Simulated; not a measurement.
# TaO3: magnetic order and moments

This session on TaO3 sets out to see how the held total moment moves the results.

Computed with an electronic-structure code (DFT PBE, scalar-relativistic, plane waves, PAW, unless a step's input says otherwise).

1 further run of the same task is left out (set aside as unsound or not needed).

## Step 1: The structure to begin with

Symmetry: Pm-3m, No. 221, cubic system. The conventional cell has a = 3.960 Å, b = 3.960 Å, c = 3.960 Å, α = 90.00°, β = 90.00°, γ = 90.00°. Ta (site symmetry m-3m) has 6 O at 1.98 Å as nearest neighbours. Around O (site symmetry 4/mmm) lie 2 Ta at 1.98 Å.

As a file:

```xyz
4
Lattice="3.9603 0.0000 0.0000 0.0000 3.9603 0.0000 0.0000 0.0000 3.9603" Properties=species:S:1:pos:R:3 pbc="T T T"
Ta    1.9802    1.9802    1.9802
O     0.0000    1.9802    1.9802
O     1.9802    1.9802    0.0000
O     1.9802    0.0000    1.9802
```

The structure comes from the Materials Project (structure only); it is used as listed.

## Step 2: The base input

The input, input.yaml:

```yaml
crystal:
  lattice:
    - [3.96034437, 0.0, 0.0]
    - [0.0, 3.96034437, 0.0]
    - [0.0, 0.0, 3.96034437]
  atoms:
    - { symbol: Ta, position: [0.5, 0.5, 0.5] }
    - { symbol: O, position: [0.0, 0.5, 0.5], spin: 0.36 }
    - { symbol: O, position: [0.5, 0.5, 0.0], spin: 0.36 }
    - { symbol: O, position: [0.5, 0.0, 0.5], spin: 0.36 }
basis:
  ecutwfc: 420
kpoints:
  mp_grid: { grid: [10, 10, 10] }
hamiltonian:
  xc: pbe
scf:
  occupations: { method: gaussian, width: 0.1 }
output:
  forces: true
  stress: true
  eigenvalues: true
  populations: true
magnetization:
  spin_polarized: true
```

Its results, from an earlier run: -2909.0358 eV/atom at zero smearing, pressure -0.59 GPa, largest force 0.000 eV/Å, no gap on the mesh, site moments O +0.32 (×3) μB, in 12 SCF cycles and 11 s.

## Step 3: Held total moment set to 0 μB

The input, input.yaml:

```yaml
crystal:
  lattice:
    - [3.96034437, 0.0, 0.0]
    - [0.0, 3.96034437, 0.0]
    - [0.0, 0.0, 3.96034437]
  atoms:
    - { symbol: Ta, position: [0.5, 0.5, 0.5] }
    - { symbol: O, position: [0.0, 0.5, 0.5] }
    - { symbol: O, position: [0.5, 0.5, 0.0] }
    - { symbol: O, position: [0.5, 0.0, 0.5] }
basis:
  ecutwfc: 420
kpoints:
  mp_grid: { grid: [10, 10, 10] }
hamiltonian:
  xc: pbe
scf:
  occupations: { method: gaussian, width: 0.1 }
  lower_state_search: "off"
output:
  forces: true
  stress: true
  eigenvalues: true
magnetization:
  spin_polarized: true
  initial_magnetization: 0.0
  spin_locking: { lock_magnetization: hard }
```

Started as:

```bash
$ dft run input.yaml --threads 1 --pin off --max-ram 2560MiB --backend cpu --events-out ev --progress --plain --runs-dir out
```

Log (excerpt; [...] marks lines left out):

```text
Warning: output.stress: scf.convergence.dr2_threshold = 1e-7 eV (the SCF's general default) is looser than the 4e-10 eV advised for a printed stress (1e-10 eV for each atom of the cell: 4). What an SCF threshold leaves in a stress goes as its square root, and in the free energy as the [...]
Warning: RAYON_NUM_THREADS=1 ignored (pool sized by the plan → 1); use --threads N
[...]
Pseudopotentials: kind: paw
Pseudopotential: Ta, paw, valence charge 13, recommended cutoff 420 eV (normal), Ta.paw
Pseudopotential: O, paw, valence charge 6, recommended cutoff 420 eV (normal), O.paw
Functional definition: PBE
[...]
Crystal: 4 atoms, lattice volume = 62.115 Å³
Basis set: ecut = 420 eV, 1213 PW (Γ), exchange–correlation on 54×54×54 points (8 copies of the dense FFT grid, shifted against one another)
Bands: 20, of which v1, the nominal top of the filled ones, is band 16 counted from 1 (15 counted from 0)
Symmetry: 48 space group operations
Space group: Pm-3m (ITA 221), of the structure as read, at distance tolerance 4.0e-5 Å
k-points: 56 of 1000
[...]
SCF iter   1: F=—  HF=-11636.481092 eV  |F-HF|=—  |Δ(HF+E_count)|=         —  Δρ=2.82e-2 (↑2.82e-2 ↓2.82e-2)  dr2=1.45e0  dr2_m=0.00e0  M=0.000 μB ∫|m|=0.000 μB  β_m=0.30  ethr=3.10e-3  ⟨swp⟩=5.6  Hψ=5331  notcnv=0
[...]
spin=Collinear: Kerker preconditioning applied to the charge; magnetization (m = ρ↑ − ρ↓) channel mixes plain (no charge-response kernel on spin).
[...]
SCF iter   9: F=-11636.132078 eV  HF=-11636.132078 eV  |F-HF|=2.91e-8  |Δ(HF+E_count)|=   9.07e-7  Δρ=2.04e-6 (↑2.04e-6 ↓2.04e-6)  dr2=8.74e-9  dr2_m=0.00e0  M=0.000 μB ∫|m|=0.000 μB  ethr=3.23e-10  ⟨swp⟩=6.1  Hψ=4483  notcnv=0
[...]
SCF converged after 9 iterations
Stability checked in part: among states of this total moment the steps that led to this state did not find it unstable. No probe was made; neither looks for a lower state of another moment (fixed_total_moment; see scf.lower_state_search)
Magnetization: 0.0000 μB (15.5000 up, 15.5000 down)
Absolute magnetization: 0.0000 μB (∫|ρ↑−ρ↓|)
Spin contamination: 0.0000 ħ² per cell (⟨S²⟩ above its minimum at these occupations)
Per-site moments (μB) at R_I (Å): [(0.0, 0.8168210263125001), (0.0, 0.8168210263125001), (0.0, 0.8168210263125001), (0.0, 0.8168210263125001)]
Free energy (F): -11636.132078 eV
[...]
E sigma→0 (E₀):  -11636.122314 eV
Entropy (-TS):   -0.019528 eV (-4.882 meV/atom)
Fermi energy:    3.960069 (↑ 3.960069, ↓ 3.960069) eV
[...]
--- Forces (eV/Å), atoms counted from 1 ---
  atom   1  Ta     0.00000000    -0.00000000    -0.00000000
  atom   2  O      0.00000000    -0.00000000     0.00000000
  atom   3  O      0.00000000    -0.00000000     0.00000000
  atom   4  O     -0.00000000    -0.00000000     0.00000000
[...]
--- Stress (GPa, compression-positive) ---
       -1.205740       0.000000      -0.000000
        0.000000      -1.205740       0.000000
        0.000000       0.000000      -1.205740
  P = ⅓ Tr σ = -1.2057 GPa (-12.057 kbar)
--- Band table (eV; the first three rows and the last of 112) ---
  k-point 0 ↑: bands = ["-63.0998", "-29.6186", "-29.6186", "-29.6186", "-13.3458", "-12.6780", "-12.6780", "1.8273", "1.8273", "1.8273", "3.3488", "3.3488", "3.3488", "3.5361", "3.5361", "3.5361", "7.0050", "7.0050", "7.0050", "10.8886"]
[...]
```

It took 3.9 s on 1 thread of Arm Neoverse V2, shared host; peak memory 0.36 GiB.

Read-out: -2909.0306 eV/atom at zero smearing, pressure -1.21 GPa and no gap on the mesh. The log warns that no starting moments were given.

## Step 4: Held total moment set to 0.75 μB

input.yaml: that of step 3 with these lines changed.

```diff
@@ -25,3 +25,3 @@
   spin_polarized: true
-  initial_magnetization: 0.0
+  initial_magnetization: 0.75
   spin_locking: { lock_magnetization: hard }
```

Started as:

```bash
$ dft run input.yaml --threads 1 --pin off --max-ram 2560MiB --backend cpu --events-out ev --progress --plain --runs-dir out
```

Log (excerpt; [...] marks lines left out):

```text
[...]
SCF converged after 9 iterations
Stability checked in part: among states of this total moment the steps that led to this state did not find it unstable. No probe was made; neither looks for a lower state of another moment (fixed_total_moment; see scf.lower_state_search)
Magnetization: 0.7500 μB (15.8750 up, 15.1250 down)
Absolute magnetization: 0.9109 μB (∫|ρ↑−ρ↓|, with the PAW one-centre terms)
Spin contamination: 0.0045 ħ² per cell (⟨S²⟩ above its minimum at these occupations)
Per-site moments (μB) at R_I (Å): [(-0.033768732054876564, 0.8168210263125001), (0.24585083208160716, 0.8168210263125001), (0.2458508320816072, 0.8168210263125001), (0.24585083208160702, 0.8168210263125001)]
Free energy (F): -11636.145507 eV
[...]
E sigma→0 (E₀):  -11636.137785 eV
Entropy (-TS):   -0.015444 eV (-3.861 meV/atom)
Fermi energy:    3.958657 (↑ 3.941671, ↓ 3.975643) eV
[...]
--- Forces (eV/Å), atoms counted from 1 ---
  atom   1  Ta     0.00000000     0.00000000    -0.00000000
  atom   2  O      0.00000000     0.00000000    -0.00000000
  atom   3  O      0.00000000    -0.00000000    -0.00000000
  atom   4  O      0.00000000    -0.00000000    -0.00000000
[...]
--- Stress (GPa, compression-positive) ---
       -0.862683      -0.000000       0.000000
       -0.000000      -0.862683       0.000000
        0.000000       0.000000      -0.862683
  P = ⅓ Tr σ = -0.8627 GPa (-8.627 kbar)
--- Band table (eV; the first three rows and the last of 112) ---
  k-point 0 ↑: bands = ["-63.0696", "-29.5827", "-29.5827", "-29.5827", "-13.5273", "-12.8685", "-12.8685", "1.6856", "1.6856", "1.6856", "3.0970", "3.0970", "3.0970", "3.3675", "3.3675", "3.3675", "7.0507", "7.0507", "7.0507", "10.8359"]
[...]
```

Run time: 7.4 s. Hardware: 1 thread of Arm Neoverse V2, shared host; peak memory 0.37 GiB.

Read-out: -2909.0344 eV/atom at zero smearing, pressure -0.86 GPa and no gap on the mesh. Site moments in spheres: O +0.25 (×3) μB; cell moment 0.75 μB.

## Step 5: Held total moment set to 1.5 μB

input.yaml: that of step 4 with these lines changed.

```diff
@@ -25,3 +25,3 @@
   spin_polarized: true
-  initial_magnetization: 0.75
+  initial_magnetization: 1.5
   spin_locking: { lock_magnetization: hard }
```

Started as:

```bash
$ dft run input.yaml --threads 1 --pin off --max-ram 2560MiB --backend cpu --events-out ev --progress --plain --runs-dir out
```

Log (excerpt; [...] marks lines left out):

```text
[...]
SCF converged after 9 iterations
Stability checked in part: among states of this total moment the steps that led to this state did not find it unstable. No probe was made; neither looks for a lower state of another moment (fixed_total_moment; see scf.lower_state_search)
Magnetization: 1.5000 μB (16.2500 up, 14.7500 down)
Absolute magnetization: 1.5120 μB (∫|ρ↑−ρ↓|, with the PAW one-centre terms)
Spin contamination: 0.0062 ħ² per cell (⟨S²⟩ above its minimum at these occupations)
Per-site moments (μB) at R_I (Å): [(0.06259839410084232, 0.8168210263125001), (0.3962280896683222, 0.8168210263125001), (0.3962280896683221, 0.8168210263125001), (0.3962280896683221, 0.8168210263125001)]
Free energy (F): -11635.270517 eV
[...]
E sigma→0 (E₀):  -11635.263431 eV
Entropy (-TS):   -0.014172 eV (-3.543 meV/atom)
Fermi energy:    5.834795 (↑ 7.774669, ↓ 3.894922) eV
[...]
--- Forces (eV/Å), atoms counted from 1 ---
  atom   1  Ta     0.00000000    -0.00000000    -0.00000000
  atom   2  O      0.00000000    -0.00000000    -0.00000000
  atom   3  O      0.00000000     0.00000000    -0.00000000
  atom   4  O      0.00000000    -0.00000000    -0.00000000
[...]
--- Stress (GPa, compression-positive) ---
        2.269261      -0.000000       0.000000
        0.000000       2.269261       0.000000
        0.000000       0.000000       2.269261
  P = ⅓ Tr σ = 2.2693 GPa (22.693 kbar)
--- Band table (eV; the first three rows and the last of 112) ---
  k-point 0 ↑: bands = ["-62.6259", "-29.2110", "-29.2110", "-29.2110", "-13.7142", "-13.0578", "-13.0578", "1.5392", "1.5392", "1.5392", "2.8346", "2.8346", "2.8346", "3.2031", "3.2031", "3.2031", "7.2009", "7.2009", "7.2009", "10.7337", "11.6208"]
[...]
```

It took 7.8 s on 1 thread of Arm Neoverse V2, shared host; peak memory 0.37 GiB.

This run gives -2908.8159 eV/atom at zero smearing, pressure 2.27 GPa and no gap on the mesh. Site moments in spheres: Ta +0.06, O +0.40 (×3) μB; cell moment 1.50 μB.

## Step 6: Held total moment: 2.25 μB

input.yaml: that of step 5 with these lines changed.

```diff
@@ -25,3 +25,3 @@
   spin_polarized: true
-  initial_magnetization: 1.5
+  initial_magnetization: 2.25
   spin_locking: { lock_magnetization: hard }
```

Started as:

```bash
$ dft run input.yaml --threads 1 --pin off --max-ram 2560MiB --backend cpu --events-out ev --progress --plain --runs-dir out
```

Log (excerpt; [...] marks lines left out):

```text
[...]
SCF converged after 9 iterations
Stability checked in part: among states of this total moment the steps that led to this state did not find it unstable. No probe was made; neither looks for a lower state of another moment (fixed_total_moment; see scf.lower_state_search)
Magnetization: 2.2500 μB (16.6250 up, 14.3750 down)
Absolute magnetization: 2.2594 μB (∫|ρ↑−ρ↓|, with the PAW one-centre terms)
Spin contamination: 0.0055 ħ² per cell (⟨S²⟩ above its minimum at these occupations)
Per-site moments (μB) at R_I (Å): [(0.2110029111728238, 0.8168210263125001), (0.5104376258950337, 0.8168210263125001), (0.5104376258950337, 0.8168210263125001), (0.5104376258950336, 0.8168210263125001)]
Free energy (F): -11633.597324 eV
[...]
E sigma→0 (E₀):  -11633.589850 eV
Entropy (-TS):   -0.014949 eV (-3.737 meV/atom)
Fermi energy:    6.157423 (↑ 8.591567, ↓ 3.723279) eV
[...]
--- Forces (eV/Å), atoms counted from 1 ---
  atom   1  Ta     0.00000000     0.00000000    -0.00000000
  atom   2  O      0.00000000    -0.00000000    -0.00000000
  atom   3  O      0.00000000    -0.00000000    -0.00000000
  atom   4  O      0.00000000    -0.00000000     0.00000000
[...]
--- Stress (GPa, compression-positive) ---
        7.581244      -0.000000       0.000000
        0.000000       7.581244      -0.000000
        0.000000      -0.000000       7.581244
  P = ⅓ Tr σ = 7.5812 GPa (75.812 kbar)
--- Band table (eV; the first three rows and the last of 112) ---
  k-point 0 ↑: bands = ["-61.9715", "-28.6650", "-28.6650", "-28.6650", "-13.9171", "-13.2631", "-13.2631", "1.3735", "1.3735", "1.3735", "2.5581", "2.5581", "2.5581", "3.0278", "3.0278", "3.0278", "7.4219", "7.4219", "7.4219", "10.6102", "11.9684"]
[...]
```

Wall time 7.8 s (1 thread of Arm Neoverse V2, shared host); peak memory 0.37 GiB.

Read-out: -2908.3975 eV/atom at zero smearing, pressure 7.58 GPa and no gap on the mesh. Site moments in spheres: Ta +0.21, O +0.51 (×3) μB; cell moment 2.25 μB.

## Step 7: Held total moment set to 3 μB

input.yaml: that of step 6 with these lines changed.

```diff
@@ -25,3 +25,3 @@
   spin_polarized: true
-  initial_magnetization: 2.25
+  initial_magnetization: 3.0
   spin_locking: { lock_magnetization: hard }
```

Started as:

```bash
$ dft run input.yaml --threads 1 --pin off --max-ram 2560MiB --backend cpu --events-out ev --progress --plain --runs-dir out
```

Log:

```text
Warning: output.stress: scf.convergence.dr2_threshold = 1e-7 eV (the SCF's general default) is looser than the 4e-10 eV advised for a printed stress (1e-10 eV for each atom of the cell: 4). What an SCF threshold leaves in a stress goes as its square root, and in the free energy as the threshold itself, and one threshold admits the most on a small cell: of the crystals measured, under no hybrid functional and no lock of the moments, on runs that ended without the residual-converged pass, on stresses that held no estimate of that error, the worst erred by over 100 MPa in a component at 1e-7 eV an atom and by under 5 at 1e-10. Set scf.convergence.dr2_threshold to 4e-10 eV or tighter. The threshold is an SCF's pass mark: one that does not reach it within its budget of iterations ends unconverged, or closes short of it on a stop that the run arms, and scf.convergence.dr2_threshold's page says what that costs each kind of run
Warning: RAYON_NUM_THREADS=1 ignored (pool sized by the plan → 1); use --threads N
Engine: dft, aarch64-unknown-linux-gnu
[... 4 set-up lines as earlier in the session ...]
  parameter kappa = 0.804
  parameter beta = 0.06672455060314922
  exchange = pbe_x(kappa = kappa, mu = beta*pi^2/3)
  correlation = pbe_c(beta = beta)
Crystal: 4 atoms, lattice volume = 62.115 Å³
Basis set: ecut = 420 eV, 1213 PW (Γ), exchange–correlation on 54×54×54 points (8 copies of the dense FFT grid, shifted against one another)
Bands: 21, of which v1, the nominal top of the filled ones, is band 16 counted from 1 (15 counted from 0)
[... 2 set-up lines as earlier in the session ...]
Magnetic group: BNS 221.92 (UNI 1594), of the structure as read, at distance tolerance 4.0e-5 Å
k-points: 56 of 1000
Non-local potential: Ta, projectors of the file, l = 0: 3, l = 1: 2, l = 2: 2, l = 3: 1
Non-local potential: O, projectors of the file, l = 0: 2, l = 1: 2, l = 2: 1
PAW form: soft (Blöchl's): semilocal exchange-correlation on the pseudo side does not see the compensation charge
PAW one-centre angular grid: Ta, 590 points (default); XC on 64 Gauss nodes
PAW one-centre angular grid: O, 110 points (default); XC on 64 Gauss nodes
Initial density: superposition of atomic densities (chi_scale 0.1, normalization cell, long waves kept (reshape's long-wave potential 0.00 eV rms))
Starting moments: Σ|m| = 3 μB on 4 of 4 sites
Initial wavefunctions: pseudopotential atomic-orbital guess
Functional: x = pbe(κ = 0.804, μ = 0.2195149727645171), c = pbe(β = 0.06672455060314922)
SCF iter   1: F=—  HF=-11632.381457 eV  |F-HF|=—  |Δ(HF+E_count)|=         —  Δρ=5.18e-2 (↑2.10e-2 ↓5.18e-2)  dr2=2.95e0  dr2_m=2.93e-1  M=3.000 μB ∫|m|=3.001 μB  β_m=0.30  ethr=3.10e-3  ⟨swp⟩=5.6  Hψ=11271  notcnv=0
preconditioner: auto → Kerker (q_TF=auto, 2.430 Å⁻¹)  [metal: Δε(μ)=0.011 eV  Ē_g=12.778 eV  σ=0.100 eV  W_gap=0.06  n_scr=18 (ndim 8)  ℏωp=22.6 eV  f_vac=0.131  D(μ)=4.75/eV (n_scr^D=56)]
spin=Collinear: Kerker preconditioning applied to the charge; magnetization (m = ρ↑ − ρ↓) channel mixes plain (no charge-response kernel on spin).
SCF iter   2: F=—  HF=-11632.060686 eV  |F-HF|=—  |Δ(HF+E_count)|=   3.21e-1  Δρ=3.67e-2 (↑1.54e-2 ↓3.67e-2)  dr2=1.59e0  dr2_m=1.55e-1  M=3.000 μB ∫|m|=3.003 μB  β_m=0.65  ethr=3.10e-3  ⟨swp⟩=2.0  Hψ=3612  notcnv=0  defer=56
SCF iter   3: F=—  HF=-11631.609254 eV  |F-HF|=—  |Δ(HF+E_count)|=   4.51e-1  Δρ=7.29e-3 (↑7.29e-3 ↓7.20e-3)  dr2=2.14e-1  dr2_m=6.70e-4  M=3.000 μB ∫|m|=3.009 μB  β_m=0.64  ethr=3.10e-3  ⟨swp⟩=2.8  Hψ=4594  notcnv=0  defer=62
SCF iter   4: F=—  HF=-11631.556618 eV  |F-HF|=—  |Δ(HF+E_count)|=   5.26e-2  Δρ=3.69e-3 (↑2.94e-3 ↓3.69e-3)  dr2=5.42e-2  dr2_m=8.98e-4  M=3.000 μB ∫|m|=3.010 μB  β_m=0.82  ethr=6.90e-4  ⟨swp⟩=2.2  Hψ=3727  notcnv=0  defer=97
SCF iter   5: F=—  HF=-11631.564536 eV  |F-HF|=—  |Δ(HF+E_count)|=   7.92e-3  Δρ=1.40e-3 (↑1.07e-3 ↓1.40e-3)  dr2=4.92e-3  dr2_m=7.04e-5  M=3.000 μB ∫|m|=3.008 μB  β_m=0.91  ethr=1.75e-4  ⟨swp⟩=2.5  Hψ=3774  notcnv=0  defer=92
SCF iter   6: F=—  HF=-11631.572746 eV  |F-HF|=—  |Δ(HF+E_count)|=   8.21e-3  Δρ=4.32e-4 (↑3.48e-4 ↓4.32e-4)  dr2=4.98e-4  dr2_m=7.84e-6  M=3.000 μB ∫|m|=3.007 μB  β_m=0.95  ethr=1.59e-5  ⟨swp⟩=2.0  Hψ=3631  notcnv=0  defer=90
SCF iter   7: F=—  HF=-11631.575396 eV  |F-HF|=—  |Δ(HF+E_count)|=   2.65e-3  Δρ=1.07e-4 (↑8.35e-5 ↓1.07e-4)  dr2=2.39e-5  dr2_m=5.24e-7  M=3.000 μB ∫|m|=3.007 μB  β_m=0.98  ethr=1.61e-6  ⟨swp⟩=2.0  Hψ=3536  notcnv=0  defer=90
SCF iter   8: F=—  HF=-11631.575589 eV  |F-HF|=—  |Δ(HF+E_count)|=   1.93e-4  Δρ=1.94e-5 (↑1.93e-5 ↓1.94e-5)  dr2=8.67e-7  dr2_m=6.24e-9  M=3.000 μB ∫|m|=3.007 μB  β_m=0.99  ethr=7.71e-8  ⟨swp⟩=2.3  Hψ=3793  notcnv=0  defer=90
SCF iter   9: F=-11631.575596 eV  HF=-11631.575596 eV  |F-HF|=1.37e-7  |Δ(HF+E_count)|=   6.19e-6  Δρ=4.20e-6 (↑3.50e-6 ↓4.20e-6)  dr2=3.14e-8  dr2_m=6.95e-10  M=3.000 μB ∫|m|=3.007 μB  ethr=3.23e-10  ⟨swp⟩=7.2  Hψ=10713  notcnv=0
SCF 1 converged in 9 iterations: F = -11631.575596 eV  dr2 = 3.14e-8
SCF converged after 9 iterations
Stability checked in part: among states of this total moment the steps that led to this state did not find it unstable. No probe was made; neither looks for a lower state of another moment (fixed_total_moment; see scf.lower_state_search)
Magnetization: 3.0000 μB (17.0000 up, 14.0000 down)
Absolute magnetization: 3.0075 μB (∫|ρ↑−ρ↓|, with the PAW one-centre terms)
Spin contamination: 0.0059 ħ² per cell (⟨S²⟩ above its minimum at these occupations)
Per-site moments (μB) at R_I (Å): [(0.3530084628730117, 0.8168210263125001), (0.6304931022650198, 0.8168210263125001), (0.6304931022650194, 0.8168210263125001), (0.6304931022650201, 0.8168210263125001)]
Free energy (F): -11631.575596 eV
Harris-Foulkes:  -11631.575596 eV  (|F-HF|=1.37e-7)
Internal energy: -11631.551135 eV  (E = F + TS)
E sigma→0 (E₀):  -11631.563366 eV
Entropy (-TS):   -0.024460 eV (-6.115 meV/atom)
Fermi energy:    6.446573 (↑ 9.290854, ↓ 3.602292) eV
--- Per-component energies (eV) ---
  E_band       = -334.209343
  E_kinetic    = 888.185082
  E_local      = -2587.339260  (includes V_loc(G=0)·N_el)
  E_nonlocal   = 161.684550
  E_hartree    = 952.508653
  E_xc         = -436.087523
  E_vxc        = -481.228768  (∫ρ·V_xc dr)
  E_paw        = -8871.335932  (= ΣΔE_a)
  E_vpaw       = -220.534255  (= ΣTr[D̂ρ^β])
  E_aug_tail   = 0.007178  (compensation charges beyond the density's cutoff)
  E_ewald      = -1739.173883
  E_smearing   = -0.024460  (= −TS)
  E_closure    = -0.000000  (closes the sum)
  Σ components = -11631.575596   (vs F -11631.575596, Δ=0.00e0)
--- Forces (eV/Å), atoms counted from 1 ---
  atom   1  Ta     0.00000000     0.00000000     0.00000000
  atom   2  O      0.00000000     0.00000000     0.00000000
  atom   3  O      0.00000000    -0.00000000     0.00000000
  atom   4  O     -0.00000000    -0.00000000     0.00000000
  max |Σ_I F_I| component: 4.58e-29 eV/Å
--- Stress (GPa, compression-positive) ---
       13.819296       0.000000       0.000000
        0.000000      13.819296      -0.000000
        0.000000      -0.000000      13.819296
  P = ⅓ Tr σ = 13.8193 GPa (138.193 kbar)
--- Band table (eV; the first three rows and the last of 112) ---
  k-point 0 ↑: bands = ["-61.2974", "-28.1006", "-28.1006", "-28.1006", "-14.1278", "-13.4790", "-13.4790", "1.1939", "1.1939", "1.1939", "2.2832", "2.2832", "2.2832", "2.8438", "2.8438", "2.8438", "7.6618", "7.6618", "7.6618", "10.4897", "12.3235"]
  k-point 1 ↑: bands = ["-61.2974", "-28.1139", "-28.1001", "-28.1001", "-14.0852", "-13.4777", "-13.4186", "1.0681", "1.1895", "1.1895", "2.2055", "2.2055", "2.2635", "2.5164", "2.8115", "2.8115", "7.6689", "7.8829", "7.8829", "10.6419", "12.3283"]
  k-point 2 ↑: bands = ["-61.2973", "-28.1485", "-28.0989", "-28.0989", "-14.0018", "-13.4741", "-13.2218", "0.5813", "1.1730", "1.1730", "1.9281", "2.0019", "2.0019", "2.2127", "2.7654", "2.7654", "7.6876", "8.4424", "8.4424", "11.0443", "12.3403"]
  k-point 55 ↓: bands = ["-60.9554", "-27.7423", "-27.7423", "-27.7423", "-11.3205", "-11.3205", "-11.3205", "-0.7754", "-0.7185", "-0.7185", "0.5820", "0.5820", "0.5820", "4.6227", "4.6227", "4.6227", "12.5254", "12.5254", "12.5254", "13.5938", "18.1667"]
```

Wall time 8.1 s (1 thread of Arm Neoverse V2, shared host); peak memory 0.38 GiB.

Result: -2907.8908 eV/atom at zero smearing, pressure 13.82 GPa and no gap on the mesh. Site moments in spheres: Ta +0.35, O +0.63 (×3) μB; cell moment 3.00 μB.

(Continued in part 2 of 2.)
